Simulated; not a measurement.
# MnZn (Pm-3m): which electronic and magnetic state is lowest

Aim: start MnZn (Pm-3m) from several magnetic orders or shell fillings at one geometry and see which ends lowest.

Method: DFT PBEsol, scalar-relativistic, plane waves, PAW.

## 1. Starting point

Symmetry: Pm-3m, No. 221, cubic system. Conventional cell: a = 3.070 Å, b = 3.070 Å, c = 3.070 Å, α = 90.00°, β = 90.00°, γ = 90.00°. Around Mn (site symmetry m-3m) lie 8 Zn at 2.66 Å. Zn (site symmetry m-3m) has 8 Mn at 2.66 Å as nearest neighbours.

As a file:

```
Mn Zn
1.0
     3.07000    0.00000    0.00000
     0.00000    3.07000    0.00000
     0.00000    0.00000    3.07000
Mn Zn
1 1
Direct
  0.00000 0.00000 0.00000
  0.50000 0.50000 0.50000
```

The cell is the deposited one, not relaxed. At PBEsol, an earlier run found -11.81 GPa for this cell of 14.467 Å³/atom (12×12×12 mesh), no gap, moments in the atoms' spheres Mn 3.15; Zn -0.07 μB. The cell is stretched at this level.

## 2. No spin polarisation

input.yaml

```yaml
crystal:
  lattice:
    - [3.0699984792, 0.0, 0.0]
    - [0.0, 3.0699984792, 0.0]
    - [0.0, 0.0, 3.0699984792]
  atoms:
    - { symbol: Mn, position: [0.0, 0.0, 0.0] }
    - { symbol: Zn, position: [0.5, 0.5, 0.5] }
basis:
  ecutwfc: 420
  ecutrho_ratio: 4
kpoints:
  mp_grid: { grid: [12, 12, 12] }
hamiltonian:
  xc: pbesol
scf:
  occupations: { method: gaussian, width: 0.05 }
output:
  forces: true
  stress: true
  eigenvalues: true
```

Started as:

```sh
> dft run input.yaml --threads 4 --pin off --max-ram 9216MiB --backend cpu --events-out ev --progress --plain --runs-dir out
```

Standard output (excerpt; [...] marks lines left out):

```text
Warning: RAYON_NUM_THREADS=4 ignored (pool sized by the plan → 4); use --threads N
[...]
Pseudopotentials: kind: paw
Pseudopotential: Mn, paw, valence charge 15, recommended cutoff 420 eV (normal), Mn.paw
Pseudopotential: Zn, paw, valence charge 12, recommended cutoff 420 eV (normal), Zn.paw
Functional definition: PBEsol
[...]
Crystal: 2 atoms, lattice volume = 28.934 Å³
Basis set: ecut = 420 eV, 587 PW (Γ), exchange–correlation on 48×48×48 points (8 copies of the dense FFT grid, shifted against one another)
Bands: 18, of which v1, the nominal top of the filled ones, is band 14 counted from 1 (13 counted from 0)
Symmetry: 48 space group operations
Space group: Pm-3m (ITA 221), of the structure as read, at distance tolerance 3.1e-5 Å
k-points: 84 of 1728
[...]
SCF iter   1: F=—  HF=-7148.340689 eV  |F-HF|=—  |Δ(HF+E_count)|=         —  Δρ=1.87e-2  dr2=8.43e-2  ethr=1.77e-3  ⟨swp⟩=5.6  Hψ=6752  notcnv=0
[...]
SCF iter   6: F=-7148.329002 eV  HF=-7148.329002 eV  |F-HF|=8.12e-9  |Δ(HF+E_count)|=   7.69e-7  Δρ=1.39e-5  dr2=3.62e-8  ethr=3.70e-10  ⟨swp⟩=6.8  Hψ=7458  notcnv=0
[...]
SCF converged after 6 iterations
Free energy (F): -7148.329002 eV
[...]
E sigma→0 (E₀):  -7148.325863 eV
Entropy (-TS):   -0.006277 eV (-3.139 meV/atom)
Fermi energy:    12.419978 eV
[...]
--- Forces (eV/Å), atoms counted from 1 ---
  atom   1  Mn     0.00000000    -0.00000000    -0.00000000
  atom   2  Zn     0.00000000     0.00000000     0.00000000
[...]
--- Stress (GPa, compression-positive) ---
      -24.592863       0.000000       0.000000
        0.000000     -24.592863       0.000000
        0.000000       0.000000     -24.592863
  P = ⅓ Tr σ = -24.5929 GPa (-245.929 kbar)
--- Band table (eV; the first three rows and the last of 84) ---
  k-point 0: bands = ["-66.1872", "-35.0478", "-35.0478", "-35.0478", "3.7545", "5.4148", "5.4148", "5.9376", "5.9376", "5.9376", "11.2369", "11.2369", "12.7881", "12.7881", "12.7881", "19.0731", "19.0731", "19.0731"]
[...]
```

It took 0.51 s on 4 threads of Intel Xeon 6975P-C (Granite Rapids), shared host; peak memory 0.42 GiB.

Result: volume 14.467 Å³/atom, pressure -24.59 GPa, no gap.

## 3. Antiferromagnetic, doubled cell, propagation vector (0, 0, 1/2)

input.yaml

```yaml
crystal:
  lattice:
    - [3.0699984792, 0.0, 0.0]
    - [0.0, 3.0699984792, 0.0]
    - [0.0, 0.0, 6.1399969584]
  atoms:
    - { symbol: Mn, position: [0.0, 0.0, 0.0], spin: 3.5 }
    - { symbol: Zn, position: [0.5, 0.5, 0.25] }
    - { symbol: Mn, position: [0.0, 0.0, 0.5], spin: -3.5 }
    - { symbol: Zn, position: [0.5, 0.5, 0.75] }
basis:
  ecutwfc: 420
  ecutrho_ratio: 4
kpoints:
  mp_grid: { grid: [12, 12, 6] }
hamiltonian:
  xc: pbesol
scf:
  occupations: { method: gaussian, width: 0.05 }
output:
  forces: true
  stress: true
  eigenvalues: true
  populations: true
  write_density: true
  write_potential: true
  elf: true
  volumetric_format: npy
magnetization:
  spin_polarized: true
```

Started as:

```sh
> dft run input.yaml --threads 4 --pin off --max-ram 9216MiB --backend cpu --events-out ev --progress --plain --runs-dir out
```

Standard output:

```text
Warning: RAYON_NUM_THREADS=4 ignored (pool sized by the plan → 4); use --threads N
Engine: dft, x86_64-unknown-linux-gnu
[... 4 set-up lines as earlier in the session ...]
  exchange = pbesol_x
  correlation = pbesol_c
Crystal: 4 atoms, lattice volume = 57.869 Å³
Basis set: ecut = 420 eV, 1173 PW (Γ), exchange–correlation on 48×48×90 points (8 copies of the dense FFT grid, shifted against one another)
Bands: 37, of which v1, the nominal top of the filled ones, is band 27 counted from 1 (26 counted from 0)
Symmetry: 16 space group operations
Space group: P4/mmm (ITA 123), of the structure as read, at distance tolerance 3.9e-5 Å
Magnetic group: BNS 123.348 (UNI 1008), of the structure as read, at distance tolerance 3.9e-5 Å
k-points: 112 of 864
Non-local potential: Mn, projectors of the file, l = 0: 3, l = 1: 2, l = 2: 3, l = 3: 1
Non-local potential: Zn, projectors of the file, l = 0: 2, l = 1: 2, l = 2: 3, l = 3: 1
PAW form: soft (Blöchl's): semilocal exchange-correlation on the pseudo side does not see the compensation charge
PAW frozen core: Mn, regenerated for the run's functional, and the local potential with it (the file was generated under x = pbe(κ = 0.804, μ = 0.2195149727645171), c = pbe(β = 0.06672455060314922))
PAW frozen core: Zn, regenerated for the run's functional, and the local potential with it (the file was generated under x = pbe(κ = 0.804, μ = 0.2195149727645171), c = pbe(β = 0.06672455060314922))
PAW one-centre angular grid: Mn, 590 points (default); XC on 64 Gauss nodes
PAW one-centre angular grid: Zn, 590 points (default); XC on 64 Gauss nodes
Initial density: superposition of atomic densities (chi_scale 0.1, normalization cell)
Starting moments: Σ|m| = 7 μB on 2 of 4 sites
Starting magnetic order: antiferromagnet; a translation exchanges its spin sublattices: spin-degenerate at every k-point
Initial wavefunctions: pseudopotential atomic-orbital guess
Functional: x = pbesol(κ = 0.804, μ = 0.12345679012345678), c = pbesol(β = 0.046)
the translation (0, 0, 0.5) carries every atom to within crystal.symmetry.tolerance of an atom of its element with the starting moment reversed, but both spin channels are solved: the dense FFT box has an odd point count along it
SCF iter   1: F=—  HF=-14298.144365 eV  |F-HF|=—  |Δ(HF+E_count)|=         —  Δρ=3.92e-2 (↑3.92e-2 ↓3.92e-2)  dr2=2.70e0  dr2_m=9.37e-2  M=0.000 μB ∫|m|=7.227 μB  β_m=0.30  ethr=3.10e-3  ⟨swp⟩=5.6  Hψ=30808  notcnv=0  defer=34
Mixer restart at iter 1: flushing history
preconditioner: auto → Kerker (q_TF=auto, 2.697 Å⁻¹)  [metal: Δε(μ)=0.009 eV  Ē_g=8.376 eV  σ=0.050 eV  W_gap=0.11  n_scr=16 (ndim 8)  ℏωp=30.1 eV  f_vac=0.000  D(μ)=4.93/eV (n_scr^D=54)]
spin=Collinear: Kerker preconditioning applied to the charge; magnetization (m = ρ↑ − ρ↓) channel mixes plain (no charge-response kernel on spin).
SCF iter   2: F=—  HF=-14297.992711 eV  |F-HF|=—  |Δ(HF+E_count)|=   1.52e-1  Δρ=1.92e-2 (↑1.92e-2 ↓1.92e-2)  dr2=6.53e-1  dr2_m=8.12e-2  M=-0.000 μB ∫|m|=7.300 μB  β_m=0.38  ethr=3.10e-3  ⟨swp⟩=2.0  Hψ=15650  notcnv=0  defer=794
SCF iter   3: F=—  HF=-14298.285271 eV  |F-HF|=—  |Δ(HF+E_count)|=   2.93e-1  Δρ=1.23e-2 (↑1.23e-2 ↓1.23e-2)  dr2=3.95e-1  dr2_m=2.05e-2  M=-0.000 μB ∫|m|=7.284 μB  β_m=0.57  ethr=1.21e-3  ⟨swp⟩=2.1  Hψ=10723  notcnv=0  defer=762
SCF iter   4: F=—  HF=-14298.465249 eV  |F-HF|=—  |Δ(HF+E_count)|=   1.80e-1  Δρ=8.19e-3 (↑8.19e-3 ↓8.18e-3)  dr2=3.91e-2  dr2_m=2.01e-2  M=-0.000 μB ∫|m|=7.165 μB  β_m=0.66  ethr=7.31e-4  ⟨swp⟩=3.4  Hψ=16260  notcnv=0  defer=746
SCF iter   5: F=—  HF=-14298.459444 eV  |F-HF|=—  |Δ(HF+E_count)|=   5.80e-3  Δρ=3.79e-3 (↑3.79e-3 ↓3.79e-3)  dr2=4.69e-2  dr2_m=3.37e-4  M=-0.000 μB ∫|m|=7.201 μB  β_m=0.67  ethr=7.24e-5  ⟨swp⟩=3.0  Hψ=18189  notcnv=0  defer=716
SCF iter   6: F=—  HF=-14298.452971 eV  |F-HF|=—  |Δ(HF+E_count)|=   6.47e-3  Δρ=1.21e-3 (↑1.21e-3 ↓1.21e-3)  dr2=1.78e-3  dr2_m=3.40e-5  M=-0.000 μB ∫|m|=7.170 μB  β_m=0.83  ethr=7.24e-5  ⟨swp⟩=2.4  Hψ=13700  notcnv=0  defer=716
SCF iter   7: F=—  HF=-14298.453030 eV  |F-HF|=—  |Δ(HF+E_count)|=   5.87e-5  Δρ=3.47e-4 (↑3.47e-4 ↓3.47e-4)  dr2=1.54e-4  dr2_m=1.23e-5  M=-0.000 μB ∫|m|=7.182 μB  β_m=0.92  ethr=3.30e-6  ⟨swp⟩=2.2  Hψ=12318  notcnv=0  defer=710
SCF iter   8: F=—  HF=-14298.453104 eV  |F-HF|=—  |Δ(HF+E_count)|=   7.46e-5  Δρ=1.35e-4 (↑1.33e-4 ↓1.35e-4)  dr2=1.12e-5  dr2_m=4.35e-6  M=-0.000 μB ∫|m|=7.187 μB  β_m=0.96  ethr=2.86e-7  ⟨swp⟩=2.3  Hψ=13218  notcnv=0  defer=710
SCF iter   9: F=—  HF=-14298.453100 eV  |F-HF|=—  |Δ(HF+E_count)|=   4.15e-6  Δρ=2.16e-5 (↑2.16e-5 ↓1.98e-5)  dr2=2.80e-7  dr2_m=1.14e-7  M=-0.000 μB ∫|m|=7.187 μB  β_m=0.97  ethr=2.07e-8  ⟨swp⟩=2.3  Hψ=12901  notcnv=0  defer=710
SCF iter  10: F=—  HF=-14298.453100 eV  |F-HF|=—  |Δ(HF+E_count)|=   8.58e-8  Δρ=5.13e-6 (↑5.13e-6 ↓4.66e-6)  dr2=4.13e-8  dr2_m=1.32e-9  M=-0.000 μB ∫|m|=7.187 μB  β_m=0.93  ethr=5.18e-10  ⟨swp⟩=2.1  Hψ=14261  notcnv=0  defer=710
SCF iter  11: F=-14298.453100 eV  HF=-14298.453100 eV  |F-HF|=4.22e-8  |Δ(HF+E_count)|=   4.64e-9  Δρ=4.40e-6 (↑4.40e-6 ↓4.13e-6)  dr2=4.21e-8  dr2_m=2.94e-10  M=-0.000 μB ∫|m|=7.187 μB  ethr=7.66e-11  ⟨swp⟩=11.6  Hψ=61279  notcnv=0
SCF 1 converged in 11 iterations: F = -14298.453100 eV  dr2 = 4.21e-8
WARN: an SCF from ferromagnetic starting moments (-3.50, 0.00, -3.50, 0.00 Bohr magnetons, atom by atom) was not made, by what the run has read of turns of its moments that order reads lower: the deck asks for what bars it, or types moments that do (magnetization.spin_polarized, in the input reference, names some of the keys), or the run goes by scf.lower_state_search: light, the default, which as a rule tries one only behind a close that has lost an order of both signs, or on which an open d or half-filled 4f shell of a PAW file has lost a moment that was set nearer to Hund's than to what is left; or, under a Hubbard U, one that names an f shell that the input leaves bare beside given moments, or a larger moment for a shell of low spin that is given one. standard, with a start from the atoms, tries one behind each close (in a relaxation, ahead of its steps or at their end). To set out from that order, type those moments (crystal.atoms[].spin; where shells were raised to Hund's moment, beside crystal.symmetry.detect: false) under scf.lower_state_search: light. The bands of the close that named these starting moments, or of the one ahead of a search that led to it (under cold or Methfessel-Paxton smearing those of the Gaussian ahead of it) read a cost of -294.52 meV for the turn to them, carried on from a small turn (-294.52 by the pairs of d shells alone)
SCF converged after 11 iterations
Magnetization: -0.0001 μB (27.0000 up, 27.0000 down)
Absolute magnetization: 7.2018 μB (∫|ρ↑−ρ↓|, with the PAW one-centre terms)
Spin contamination: 3.4834 ħ² per cell (⟨S²⟩ above its minimum at these occupations)
Per-site moments (μB) at R_I (Å): [(3.3447823290863625, 1.096712377433802), (-1.7724895451428073e-6, 1.096712377433802), (-3.344820824851496, 1.096712377433802), (-1.772489544941989e-6, 1.096712377433802)]
Free energy (F): -14298.453100 eV
Harris-Foulkes:  -14298.453100 eV  (|F-HF|=4.22e-8)
Internal energy: -14298.447682 eV  (E = F + TS)
E sigma→0 (E₀):  -14298.450391 eV
Entropy (-TS):   -0.005418 eV (-1.354 meV/atom)
Fermi energy:    12.924821 eV
--- Per-component energies (eV) ---
  E_band       = -376.069214
  E_kinetic    = 867.526548
  E_local      = -6823.397609  (includes V_loc(G=0)·N_el)
  E_nonlocal   = 1717.147207
  E_hartree    = 2819.651619
  E_xc         = -496.267623
  E_vxc        = -393.892770  (∫ρ·V_xc dr)
  E_paw        = -6120.208609  (= ΣΔE_a)
  E_vpaw       = -1382.755061  (= ΣTr[D̂ρ^β])
  E_aug_tail   = -0.000665  (compensation charges beyond the density's cutoff)
  E_ewald      = -6264.832561
  E_core_change = 1.934010  (= ΣΔE_core)
  E_smearing   = -0.005418  (= −TS)
  E_closure    = -0.000000  (closes the sum)
  Σ components = -14298.453100   (vs F -14298.453100, Δ=0.00e0)
--- Forces (eV/Å), atoms counted from 1 ---
  atom   1  Mn    -0.00000000     0.00000000     0.00000000
  atom   2  Zn    -0.00000000     0.00000000    -0.00004311
  atom   3  Mn    -0.00000000     0.00000000     0.00000000
  atom   4  Zn     0.00000000     0.00000000     0.00004311
  max |Σ_I F_I| component: 5.13e-30 eV/Å
--- Stress (GPa, compression-positive) ---
       -8.585053       0.000000       0.000000
        0.000000      -8.585053       0.000000
        0.000000       0.000000      -9.606776
  P = ⅓ Tr σ = -8.9256 GPa (-89.256 kbar)
--- Band table (eV; the first three rows and the last of 224) ---
  k-point 0 ↑: bands = ["-67.5281", "-63.9473", "-36.5231", "-36.3214", "-36.3214", "-32.9628", "-32.8220", "-32.8220", "3.7772", "5.5510", "5.5576", "5.6211", "5.7309", "5.9631", "5.9631", "6.0891", "6.0891", "6.0934", "6.1526", "7.9758", "8.1233", "10.2811", "10.8751", "11.0269", "11.0269", "11.5229", "12.7929", "14.2235", "14.2235", "14.5279", "14.8456", "19.1055", "19.1055", "19.1086", "24.3443", "24.3443", "24.5312"]
  k-point 1 ↑: bands = ["-67.5280", "-63.9473", "-36.5231", "-36.3214", "-36.3214", "-32.9628", "-32.8220", "-32.8220", "3.8934", "5.5674", "5.5686", "5.5749", "5.7193", "5.9713", "5.9713", "6.0806", "6.0806", "6.0972", "6.1488", "6.9448", "9.1897", "10.2813", "10.9920", "11.0350", "11.0350", "11.5230", "12.7926", "14.1818", "14.1818", "14.5290", "14.8457", "18.2941", "19.3240", "19.3240", "23.3066", "23.3066", "24.5162"]
  k-point 2 ↑: bands = ["-67.5280", "-63.9473", "-36.5230", "-36.3214", "-36.3214", "-32.9629", "-32.8219", "-32.8219", "4.2316", "5.3286", "5.5985", "5.6467", "5.6884", "5.9939", "5.9939", "6.0576", "6.0576", "6.1071", "6.1324", "6.1387", "9.9469", "10.2817", "11.0514", "11.0514", "11.4630", "11.5231", "12.7922", "14.1011", "14.1011", "14.5793", "14.8457", "16.8298", "19.9354", "19.9354", "22.0045", "22.0045", "24.4867"]
  k-point 111 ↓: bands = ["-67.5218", "-63.9405", "-36.5152", "-36.3593", "-36.3593", "-32.9537", "-32.8670", "-32.8670", "5.5397", "5.5697", "5.7625", "5.7625", "5.7771", "5.7771", "5.9930", "6.0185", "6.3517", "6.3517", "8.8846", "9.8004", "9.8004", "10.2451", "11.0599", "11.3164", "11.3164", "12.0718", "13.7370", "14.3180", "14.3180", "15.2344", "15.3598", "15.3598", "15.5654", "16.6590", "17.1383", "17.8316", "20.9905"]
--- Löwdin populations: 4 sites ---
  site symbol       q [e]    m [muB]
     0     Mn     15.0264     3.5639
     1     Zn     11.2333     0.0000
     2     Mn     15.0263    -3.5640
     3     Zn     11.2333     0.0000
  spilling = 0.027420 (of n_electrons = 54.000000)
```

Caution: the run may have ended on a state that is not the lowest.

Wall time 6.3 s (4 threads of Intel Xeon 6975P-C (Granite Rapids), shared host); peak memory 0.73 GiB.

This gives: volume 14.467 Å³/atom, pressure -8.93 GPa, no gap, moments in the atoms' spheres Mn 3.34, -3.34 μB.

Spin moments on the atoms, as numbers (put along z; the direction is arbitrary without spin–orbit coupling):

| atom | x (μB) | y (μB) | z (μB) |
| --- | --- | --- | --- |
| Mn1 | 0.00 | 0.00 | 3.34 |
| Mn3 | 0.00 | 0.00 | -3.34 |

Density in a lattice plane of the grid's cell (edges 3.07 and 6.14 Å, at 0.000 of the third edge), which holds Mn.

Ten even steps from ' ' (0.16 e/Å³) to '@' (28.50 e/Å³):
```
++==..              ..==
..                      
                        
                        
                        
                        
                        
..                      
++==..              ..==
@@**::              ::**
++==..              ..==
..                      
                        
                        
                        
                        
                        
..                      
++==..              ..==
@@**::              ::**
```
Columns run along the first of these edges and rows up along the second, over one cell in 12 and 20 even steps from the bottom left corner. Atoms in the plane (fractional): Mn at (0.00, 0.00), Mn at (0.00, 0.50).

ELF in the same plane.

Values, 12 rows by 6 columns:
```
0.63 0.37 0.18 0.34 0.18 0.37
0.15 0.17 0.30 0.36 0.30 0.17
0.34 0.36 0.36 0.35 0.36 0.36
0.16 0.18 0.30 0.36 0.30 0.18
0.64 0.37 0.18 0.34 0.18 0.37
0.90 0.63 0.18 0.30 0.18 0.63
0.64 0.37 0.18 0.34 0.18 0.37
0.16 0.18 0.30 0.36 0.30 0.18
0.34 0.36 0.36 0.35 0.36 0.36
0.15 0.17 0.30 0.36 0.30 0.17
0.63 0.37 0.18 0.34 0.18 0.37
0.90 0.64 0.18 0.30 0.18 0.64
```
Columns run along the first of these edges and rows up along the second, over one cell in 6 and 12 even steps from the bottom left corner. Atoms in the plane (fractional): Mn at (0.00, 0.00), Mn at (0.00, 0.50).

Both are smooth fields of the valence electrons: close to the nuclei they are not physical.

Spin density (up less down) in a lattice plane of the grid's cell (edges 3.07 and 6.14 Å, at 0.000 of the third edge), which holds Mn.

Ten even steps from ' ' (-6.52 e/Å³) to '@' (6.93 e/Å³):
```
##**++++==========++++**
++++++==============++++
++======================
========================
========================
========================
========================
========================
..::==================::
  ..--==============--..
..::==================::
========================
========================
========================
========================
========================
++======================
++++++==============++++
##**++++==========++++**
@@%%**++==========++**%%
```
Columns run along the first of these edges and rows up along the second, over one cell in 12 and 20 even steps from the bottom left corner. Atoms in the plane (fractional): Mn at (0.00, 0.00), Mn at (0.00, 0.50).

ELF in the plane through atom 1 (Mn) and two of its nearest Zn neighbours, 7.2 Å on a side, that atom in the middle and its first bond to the right.

Values, 10 rows by 13 columns:
```
0.17 0.21 0.35 0.30 0.26 0.24 0.33 0.33 0.22 0.16 0.24 0.34 0.29
0.81 0.50 0.20 0.23 0.02 0.02 0.22 0.20 0.45 0.80 0.40 0.23 0.21
0.63 0.32 0.22 0.22 0.08 0.08 0.23 0.24 0.31 0.62 0.25 0.26 0.22
0.26 0.27 0.28 0.34 0.32 0.26 0.20 0.28 0.32 0.26 0.27 0.29 0.34
0.23 0.05 0.03 0.22 0.23 0.35 0.73 0.37 0.24 0.22 0.04 0.05 0.23
0.23 0.05 0.04 0.22 0.24 0.37 0.73 0.35 0.23 0.22 0.03 0.05 0.23
0.34 0.29 0.27 0.26 0.32 0.28 0.20 0.26 0.32 0.34 0.28 0.27 0.26
0.22 0.26 0.25 0.62 0.31 0.24 0.23 0.08 0.08 0.22 0.22 0.32 0.63
0.21 0.23 0.40 0.80 0.45 0.20 0.22 0.02 0.02 0.23 0.20 0.50 0.81
0.29 0.34 0.24 0.16 0.22 0.33 0.33 0.24 0.26 0.30 0.35 0.21 0.17
```
Atoms in the plane (Å from the middle): Zn (-2.7, 0.0), Mn (-3.5, 2.5), Zn (-0.9, 2.5), Mn (-1.8, -2.5), Zn (0.9, -2.5), Mn (0.0, 0.0), Zn (2.7, 0.0), Mn (1.8, 2.5), Mn (3.5, -2.5).

## 4. Antiferromagnetic, doubled cell, propagation vector (0, 1/2, 1/2)

input.yaml

```yaml
crystal:
  lattice:
    - [3.0699984792, 0.0, 0.0]
    - [0.0, 3.0699984792, 3.0699984792]
    - [0.0, 0.0, 6.1399969584]
  atoms:
    - { symbol: Mn, position: [0.0, 0.0, 0.0], spin: 3.5 }
    - { symbol: Zn, position: [0.5, 0.5, 0.0] }
    - { symbol: Mn, position: [0.0, 0.0, 0.5], spin: -3.5 }
    - { symbol: Zn, position: [0.5, 0.5, 0.5] }
basis:
  ecutwfc: 420
  ecutrho_ratio: 4
kpoints:
  mp_grid: { grid: [12, 12, 6] }
hamiltonian:
  xc: pbesol
scf:
  occupations: { method: gaussian, width: 0.05 }
output:
  forces: true
  stress: true
  eigenvalues: true
  populations: true
magnetization:
  spin_polarized: true
```

Started as:

```sh
> dft run input.yaml --threads 4 --pin off --max-ram 9216MiB --backend cpu --events-out ev --progress --plain --runs-dir out
```

Standard output (excerpt; [...] marks lines left out):

```text
Warning: RAYON_NUM_THREADS=4 ignored (pool sized by the plan → 4); use --threads N
[...]
[... 4 set-up lines as earlier in the session ...]
[...]
Crystal: 4 atoms, lattice volume = 57.869 Å³
Basis set: ecut = 420 eV, 1139 PW (Γ), exchange–correlation on 48×60×90 points (8 copies of the dense FFT grid, shifted against one another)
Bands: 37, of which v1, the nominal top of the filled ones, is band 27 counted from 1 (26 counted from 0)
[... 2 set-up lines as earlier in the session ...]
Magnetic group: BNS 123.349 (UNI 1009), of the structure as read, at distance tolerance 3.9e-5 Å
k-points: 112 of 864
[...]
Starting moments: Σ|m| = 7 μB on 2 of 4 sites
Starting magnetic order: antiferromagnet; a translation exchanges its spin sublattices: spin-degenerate at every k-point
[...]
WARN: an SCF from ferromagnetic starting moments (-3.50, 0.00, -3.50, 0.00 Bohr magnetons, atom by atom) was not made, by what the run has read of turns of its moments that order reads lower: the deck asks for what bars it, or types moments that do (magnetization.spin_polarized, in the [...]
Per-site moments (μB) at R_I (Å): [(3.3256523423191164, 1.096712377433802), (5.0321775198338585e-8, 1.096712377433802), (-3.32565198639699, 1.096712377433802), (5.0321774004765903e-8, 1.096712377433802)]
Free energy (F): -14298.228403 eV
[...]
E sigma→0 (E₀):  -14298.225564 eV
Entropy (-TS):   -0.005677 eV (-1.419 meV/atom)
Fermi energy:    12.894267 eV
[...]
--- Forces (eV/Å), atoms counted from 1 ---
  atom   1  Mn     0.00000000     0.00000000    -0.00000000
  atom   2  Zn     0.00000000     0.00000000     0.00000000
  atom   3  Mn     0.00000000     0.00000000     0.00000000
  atom   4  Zn     0.00000000     0.00000000     0.00000000
[...]
--- Stress (GPa, compression-positive) ---
       -8.771215       0.000000      -0.000000
        0.000000      -8.346512       0.000000
        0.000000       0.000000      -8.346512
  P = ⅓ Tr σ = -8.4881 GPa (-84.881 kbar)
--- Band table (eV; the first three rows and the last of 224) ---
[...]
--- Löwdin populations: 4 sites ---
  site symbol       q [e]    m [muB]
     0     Mn     14.9751     3.5032
     1     Zn     11.2529    -0.0000
     2     Mn     14.9751    -3.5032
     3     Zn     11.2529    -0.0000
  spilling = 0.028592 (of n_electrons = 54.000000)
```

Caution: the run may have ended on a state that is not the lowest.

It took 6.3 s on 4 threads of Intel Xeon 6975P-C (Granite Rapids), shared host; peak memory 0.73 GiB.

Result: volume 14.467 Å³/atom, pressure -8.49 GPa, no gap, moments in the atoms' spheres Mn 3.33, -3.33 μB.

Spin moments on the atoms, as numbers (put along z; the direction is arbitrary without spin–orbit coupling):

| atom | x (μB) | y (μB) | z (μB) |
| --- | --- | --- | --- |
| Mn1 | 0.00 | 0.00 | 3.33 |
| Mn3 | 0.00 | 0.00 | -3.33 |

[end of part 1 of 2]
